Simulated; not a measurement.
# GePd: the cost of one run

Method: DFT, PBE, plane-wave PAW, default files, scalar-relativistic.

2 further runs of the same task are left out: 2 that didn't finish.

## (1) Starting point

It takes space group Pnma (No. 62, orthorhombic). The conventional cell has a = 5.782 Å, b = 3.481 Å, c = 6.259 Å, α = 90.00°, β = 90.00°, γ = 90.00°. Pd (site symmetry m) has 6 Ge at 2.36 to 2.77 Å and 2 Pd at 2.71 Å as nearest neighbours.

Structure file:

```
Ge Pd
1.0
     5.78200    0.00000    0.00000
     0.00000    3.48100    0.00000
     0.00000    0.00000    6.25900
Ge Pd
4 4
Direct
  0.81000 0.75000 0.57500
  0.19000 0.25000 0.42500
  0.69000 0.25000 0.07500
  0.31000 0.75000 0.92500
  0.99500 0.75000 0.16600
  0.00500 0.25000 0.83400
  0.50500 0.25000 0.66600
  0.49500 0.75000 0.33400
```

## (2) Single point at the given positions

Contents of input.yaml:

```yaml
crystal:
  lattice:
    - [5.782, 0.0, 0.0]
    - [0.0, 3.481, 0.0]
    - [0.0, 0.0, 6.259]
  atoms:
    - { symbol: Ge, position: [0.81, 0.75, 0.575] }
    - { symbol: Ge, position: [0.19, 0.25, 0.425] }
    - { symbol: Ge, position: [0.69, 0.25, 0.075] }
    - { symbol: Ge, position: [0.31, 0.75, 0.925] }
    - { symbol: Pd, position: [0.995, 0.75, 0.166] }
    - { symbol: Pd, position: [0.005, 0.25, 0.834] }
    - { symbol: Pd, position: [0.505, 0.25, 0.666] }
    - { symbol: Pd, position: [0.495, 0.75, 0.334] }
kpoints:
  mp_grid: { grid: [8, 13, 7] }
scf:
  occupations: { method: fermi_dirac, width: 0.02 }
hamiltonian:
  xc: pbe
  pseudopotentials: { kind: paw }
output:
  forces: true
  stress: true
  populations: true
  efg:
    quadrupole_moments_barn: { Ge: -0.196, Pd: 0.66 }
    contact_densities: true
```

Command:

```bash
$ dft run input.yaml --threads 1 --pin off --max-ram 3072MiB --backend cpu --events-out ev --progress --plain --runs-dir out
```

What time and memory should one allow on 1 thread of Intel Xeon Platinum 8488C (Sapphire Rapids), shared host?

About 72 s, with a peak of 1.1 GiB.
